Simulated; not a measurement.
# KScO3 (Pm-3m): convergence with ecutrho ratio

Aim: find how far ecutrho ratio must go before the results for KScO3 settle, at r2SCAN. This setting moves, with any that are tied to it; all else stays.

Program: an electronic-structure code. These are calculated values, not measurements. Logs are shortened: lines on timing, memory, paths and dates and some standing lists are left out, and cuts for length are marked.

## 1. The structure

It takes space group Pm-3m (No. 221, cubic). Conventional cell: a = 4.211 Å, b = 4.211 Å, c = 4.211 Å, α = 90.00°, β = 90.00°, γ = 90.00°. Around Sc (site symmetry m-3m) lie 6 O at 2.11 Å. K (site symmetry m-3m) is surrounded by 12 O at 2.98 Å. Around O (site symmetry 4/mmm) lie 2 Sc at 2.11 Å.

The cell comes from a database or a generator and needn't be the stable form of this composition.

## 2. With ecutrho ratio 4

input.yaml

```yaml
crystal:
  lattice:
    - [4.210657, 0.0, 0.0]
    - [0.0, 4.210657, 0.0]
    - [0.0, 0.0, 4.210657]
  atoms:
    - { symbol: Sc, position: [0.5, 0.5, 0.5] }
    - { symbol: K, position: [0.0, 0.0, 0.0] }
    - { symbol: O, position: [0.0, 0.5, 0.5] }
    - { symbol: O, position: [0.5, 0.0, 0.5] }
    - { symbol: O, position: [0.5, 0.5, 0.0] }
hamiltonian:
  xc: r2scan
  pseudopotentials: { kind: paw }
kpoints:
  mp_grid: { grid: [5, 5, 5] }
scf:
  occupations: { method: gaussian, width: 0.1 }
output:
  forces: true
  stress: true
  eigenvalues: true
basis:
  ecutrho_ratio: 4
```

Potentials or basis: built-in PAW.

The run is started by

```
$ dft run input.yaml --threads 2 --pin off --max-ram 5632MiB --backend cpu --events-out ev --progress --plain --runs-dir out
```

Log:

```text
Warning: RAYON_NUM_THREADS=2 ignored (pool sized by the plan → 2); use --threads N
Engine: dft, aarch64-unknown-linux-gnu
Pseudopotentials: kind: paw
Pseudopotential: Sc, paw, valence charge 11, recommended cutoff 500 eV (meta_gga), Sc.paw
Pseudopotential: K, paw, valence charge 9, recommended cutoff 500 eV (meta_gga), K.paw
Pseudopotential: O, paw, valence charge 6, recommended cutoff 500 eV (meta_gga), O.paw
Functional definition: r2SCAN
  parameter k0 = 0.174
  parameter k1 = 0.065
  parameter a1 = 4.9479
  exchange = r2scan_x(k0 = k0, k1 = k1, a1 = a1)
  correlation = r2scan_c
Crystal: 5 atoms, lattice volume = 74.653 Å³
Basis set: ecut = 500 eV, 1863 PW (Γ), exchange–correlation on 128×128×128 points (64 copies of the dense FFT grid, shifted against one another)
Bands: 24, of which v1, the nominal top of the filled ones, is band 19 counted from 1 (18 counted from 0)
Symmetry: 48 space group operations
Space group: Pm-3m (ITA 221), of the structure as read, at distance tolerance 4.2e-5 Å
k-points: 10 of 125
Non-local potential: Sc, projectors of the file, l = 0: 3, l = 1: 2, l = 2: 3, l = 3: 1
Non-local potential: K, projectors of the file, l = 0: 3, l = 1: 2, l = 2: 2
Non-local potential: O, projectors of the file, l = 0: 2, l = 1: 2, l = 2: 1
PAW form: soft (Blöchl's): semilocal exchange-correlation on the pseudo side does not see the compensation charge
PAW frozen core: Sc, regenerated for the run's functional (the file was generated under x = pbe(κ = 0.804, μ = 0.2195149727645171), c = pbe(β = 0.06672455060314922))
PAW frozen core: K, regenerated for the run's functional (the file was generated under x = pbe(κ = 0.804, μ = 0.2195149727645171), c = pbe(β = 0.06672455060314922))
PAW frozen core: O, regenerated for the run's functional (the file was generated under x = pbe(κ = 0.804, μ = 0.2195149727645171), c = pbe(β = 0.06672455060314922))
PAW one-centre angular grid: Sc, 590 points (default); XC on 160 Gauss nodes
PAW one-centre angular grid: K, 302 points (default); XC on 160 Gauss nodes
PAW one-centre angular grid: O, 302 points (default); XC on 160 Gauss nodes
Initial density: superposition of atomic densities (neutral atoms: chi_scale 0, normalization atom), corrected by the library's trained network
Initial wavefunctions: pseudopotential atomic-orbital guess
Functional: x = r2scan, c = r2scan; τ floored in thin density (d = 2e-4 eV/Å³)
SCF iter   1: F=—  HF=-5390.814105 eV  |F-HF|=—  |Δ(HF+E_count)|=         —  Δρ=8.82e-3  dr2=6.77e-2  dr2_τ=9.10e-2  ethr=1.77e-3  ⟨swp⟩=5.5  Hψ=1133  notcnv=0
preconditioner: auto → LDOS  [metal: Δε(μ)=0.038 eV  Ē_g=12.663 eV  σ=0.100 eV  W_gap=0.21  n_scr=18 (ndim 8)  ℏωp=22.7 eV  f_vac=0.022  D(μ)=11.27/eV (n_scr^D=178)  β→1.0]
SCF iter   2: F=—  HF=-5390.877371 eV  |F-HF|=—  |Δ(HF+E_count)|=   6.33e-2  Δρ=4.98e-3  dr2=1.27e-2  dr2_τ=2.47e-3  ethr=1.78e-4  ⟨swp⟩=2.7  Hψ=571  notcnv=0
SCF iter   3: F=—  HF=-5390.878426 eV  |F-HF|=—  |Δ(HF+E_count)|=   1.05e-3  Δρ=2.34e-3  dr2=4.33e-3  dr2_τ=1.79e-4  ethr=3.35e-5  ⟨swp⟩=2.0  Hψ=479  notcnv=0
SCF iter   4: F=—  HF=-5390.878474 eV  |F-HF|=—  |Δ(HF+E_count)|=   4.77e-5  Δρ=8.12e-4  dr2=2.55e-4  dr2_τ=5.13e-5  ethr=1.14e-5  ⟨swp⟩=2.0  Hψ=318  notcnv=0
SCF iter   5: F=—  HF=-5390.878528 eV  |F-HF|=—  |Δ(HF+E_count)|=   5.44e-5  Δρ=1.89e-4  dr2=2.69e-5  dr2_τ=1.38e-6  ethr=6.70e-7  ⟨swp⟩=3.0  Hψ=445  notcnv=0
SCF iter   6: F=—  HF=-5390.878524 eV  |F-HF|=—  |Δ(HF+E_count)|=   3.92e-6  Δρ=6.07e-5  dr2=3.30e-6  dr2_τ=2.10e-7  ethr=7.08e-8  ⟨swp⟩=2.5  Hψ=391  notcnv=0
SCF iter   7: F=—  HF=-5390.878524 eV  |F-HF|=—  |Δ(HF+E_count)|=   5.16e-7  Δρ=1.83e-5  dr2=2.23e-7  dr2_τ=3.78e-8  ethr=8.68e-9  ⟨swp⟩=2.0  Hψ=419  notcnv=0
SCF iter   8: F=-5390.878524 eV  HF=-5390.878524 eV  |F-HF|=4.18e-9  |Δ(HF+E_count)|=   1.48e-7  Δρ=3.73e-6  dr2=1.17e-8  dr2_τ=5.71e-10  ethr=2.63e-10  ⟨swp⟩=4.4  Hψ=807  notcnv=0
SCF 1 converged in 8 iterations: F = -5390.878524 eV  dr2 = 1.17e-8
SCF converged after 8 iterations
Free energy (F): -5390.878524 eV
Harris-Foulkes:  -5390.878524 eV  (|F-HF|=4.18e-9)
Internal energy: -5390.821305 eV  (E = F + TS)
E sigma→0 (E₀):  -5390.849914 eV
Entropy (-TS):   -0.057219 eV (-11.444 meV/atom)
Fermi energy:    3.917909 eV
--- Per-component energies (eV) ---
  E_band       = -341.799559
  E_kinetic    = 1036.358840
  E_local      = -2443.785325  (includes V_loc(G=0)·N_el)
  E_nonlocal   = 232.804304
  E_hartree    = 843.451107
  E_xc         = -453.110244
  E_vxc        = -644.630703  (∫ρ·V_xc dr)
  E_paw        = -2227.712063  (= ΣΔE_a)
  E_vpaw       = -251.401760  (= ΣTr[D̂ρ^β])
  E_aug_tail   = 0.002981  (compensation charges beyond the density's cutoff)
  E_vtau       = 41.949305  (kinetic-family band-sum trace: ∫τ·v_τ [+ j·A + Jᵃ·Aᵃ] dr)
  E_ewald      = -2378.300404
  E_core_change = -0.530500  (= ΣΔE_core)
  E_smearing   = -0.057219  (= −TS)
  E_closure    = 0.000000  (closes the sum)
  Σ components = -5390.878524   (vs F -5390.878524, Δ=0.00e0)
--- Forces (eV/Å), atoms counted from 1 ---
  atom   1  Sc     0.00000000     0.00000000     0.00000000
  atom   2  K     -0.00000000     0.00000000     0.00000000
  atom   3  O      0.00000000     0.00000000    -0.00000000
  atom   4  O      0.00000000    -0.00000000    -0.00000000
  atom   5  O      0.00000000    -0.00000000    -0.00000000
  max |Σ_I F_I| component: 5.92e-29 eV/Å
--- Stress (GPa, compression-positive) ---
       -3.858500       0.000000       0.000000
        0.000000      -3.858500       0.000000
       -0.000000       0.000000      -3.858500
  P = ⅓ Tr σ = -3.8585 GPa (-38.585 kbar)
--- Band table (eV; the first three rows and the last of 10) ---
  k-point 0: bands = ["-44.3742", "-24.0676", "-22.0603", "-22.0603", "-22.0603", "-13.0574", "-12.5138", "-12.5138", "-6.8057", "-6.8057", "-6.8057", "2.4349", "2.4349", "2.4349", "3.6306", "3.6306", "3.6306", "4.0849", "4.0849", "4.0849", "9.6174", "9.6174", "9.6174", "11.3107"]
  k-point 1: bands = ["-44.3737", "-24.0652", "-22.1058", "-22.0593", "-22.0593", "-12.9902", "-12.5094", "-12.4211", "-6.7976", "-6.7976", "-6.7860", "2.1601", "2.4695", "2.4695", "3.4539", "3.4539", "3.4978", "3.5218", "3.9990", "3.9990", "9.6596", "10.0281", "10.0281", "11.6297"]
  k-point 2: bands = ["-44.3727", "-24.0615", "-22.1774", "-22.0577", "-22.0577", "-12.9406", "-12.5024", "-12.2017", "-6.7845", "-6.7845", "-6.7539", "1.6009", "2.5787", "2.5787", "2.8483", "3.0970", "3.0970", "3.3550", "3.9139", "3.9139", "9.7303", "10.6975", "10.6975", "11.6466"]
  k-point 9: bands = ["-44.3697", "-24.0461", "-22.1749", "-22.1746", "-22.1746", "-12.2484", "-12.1810", "-12.1810", "-6.9027", "-6.9027", "-6.8714", "1.2708", "1.8220", "1.8220", "1.8838", "1.9825", "1.9825", "4.2583", "4.2583", "4.3224", "11.3469", "11.3886", "11.3886", "14.1075"]
```

Run time: 2 s. Hardware: 2 threads of Arm Neoverse V2, shared host; peak memory 0.45 GiB.

Results:

```yaml
Free_energy: -5390.8785 eV
Pressure: -3.9 GPa
Band_gap_on_the_k_mesh: none (metal or under the smearing width)
```

## 3. With ecutrho ratio 5

input.yaml: that of step 2 with these lines changed.

```diff
@@ -23,2 +23,2 @@
 basis:
-  ecutrho_ratio: 4
+  ecutrho_ratio: 5
```

Potentials or basis: built-in PAW.

The run is started by

```
$ dft run input.yaml --threads 2 --pin off --max-ram 5632MiB --backend cpu --events-out ev --progress --plain --runs-dir out
```

Run time: 2.4 s. Hardware: 2 threads of Arm Neoverse V2, shared host; peak memory 0.53 GiB.

What came out:

* Free energy: -5390.8785 eV
* Pressure: -3.9 GPa
* Band gap on the k mesh: none (metal or under the smearing width)

## 4. With ecutrho ratio 6

input.yaml: that of step 3 with these lines changed.

```diff
@@ -23,2 +23,2 @@
 basis:
-  ecutrho_ratio: 5
+  ecutrho_ratio: 6
```

The run is started by

```
$ dft run input.yaml --threads 2 --pin off --max-ram 5632MiB --backend cpu --events-out ev --progress --plain --runs-dir out
```

It took 2.7 s on 2 threads of Arm Neoverse V2, shared host; peak memory 0.61 GiB.

Results:

* Free energy: -5390.8785 eV
* Pressure: -3.9 GPa
* Band gap on the k mesh: none (metal or under the smearing width)

## 5. With ecutrho ratio 8

input.yaml: that of step 4 with these lines changed.

```diff
@@ -23,2 +23,2 @@
 basis:
-  ecutrho_ratio: 6
+  ecutrho_ratio: 8
```

The run is started by

```
$ dft run input.yaml --threads 2 --pin off --max-ram 5632MiB --backend cpu --events-out ev --progress --plain --runs-dir out
```

It took 3.4 s on 2 threads of Arm Neoverse V2, shared host; peak memory 0.75 GiB.

It converged, with:

```
Free energy            : -5390.8785 eV
Pressure               : -3.9 GPa
Band gap on the k mesh : none (metal or under the smearing width)
```

## 6. With ecutrho ratio 10

input.yaml: that of step 5 with these lines changed.

```diff
@@ -23,2 +23,2 @@
 basis:
-  ecutrho_ratio: 8
+  ecutrho_ratio: 10
```

Potentials or basis: built-in PAW.

The run is started by

```
$ dft run input.yaml --threads 2 --pin off --max-ram 5632MiB --backend cpu --events-out ev --progress --plain --runs-dir out
```

Run time: 4.2 s. Hardware: 2 threads of Arm Neoverse V2, shared host; peak memory 0.91 GiB.

The run converged. Its results:

```
Free energy            : -5390.8785 eV
Pressure               : -3.9 GPa
Band gap on the k mesh : none (metal or under the smearing width)
```

## 7. With ecutrho ratio 12

input.yaml: that of step 6 with these lines changed.

```diff
@@ -23,2 +23,2 @@
 basis:
-  ecutrho_ratio: 10
+  ecutrho_ratio: 12
```

The run is started by

```
$ dft run input.yaml --threads 2 --pin off --max-ram 5632MiB --backend cpu --events-out ev --progress --plain --runs-dir out
```

Run time: 4.8 s. Hardware: 2 threads of Arm Neoverse V2, shared host; peak memory 1.1 GiB.

Results (log left out):

```yaml
Free_energy: -5390.8785 eV
Pressure: -3.9 GPa
Band_gap_on_the_k_mesh: none (metal or under the smearing width)
```

## 8. Result

| ecutrho ratio | energy less the tightest run, at zero smearing (meV/atom) | SCF cycles | CPU time (s) | peak memory (GiB) |
| --- | --- | --- | --- | --- |
| 4 | 0.00 | 8 | 3.7 | 0.45 |
| 5 | 0.00 | 8 | 4.5 | 0.53 |
| 6 | 0.00 | 8 | 5.2 | 0.61 |
| 8 | 0.00 | 8 | 6.5 | 0.75 |
| 10 | 0.00 | 8 | 8.2 | 0.91 |
| 12 | 0.00 | 8 | 9.3 | 1.1 |

Against the tightest run, the energy stays within 1 meV/atom from 4 on. The tightest run that finished is the yardstick and may itself not be fully converged.

Caveats: the PAW data sets come from PBE, with cores solved anew for the run's functional, which leaves a small shift of forces and pressure.
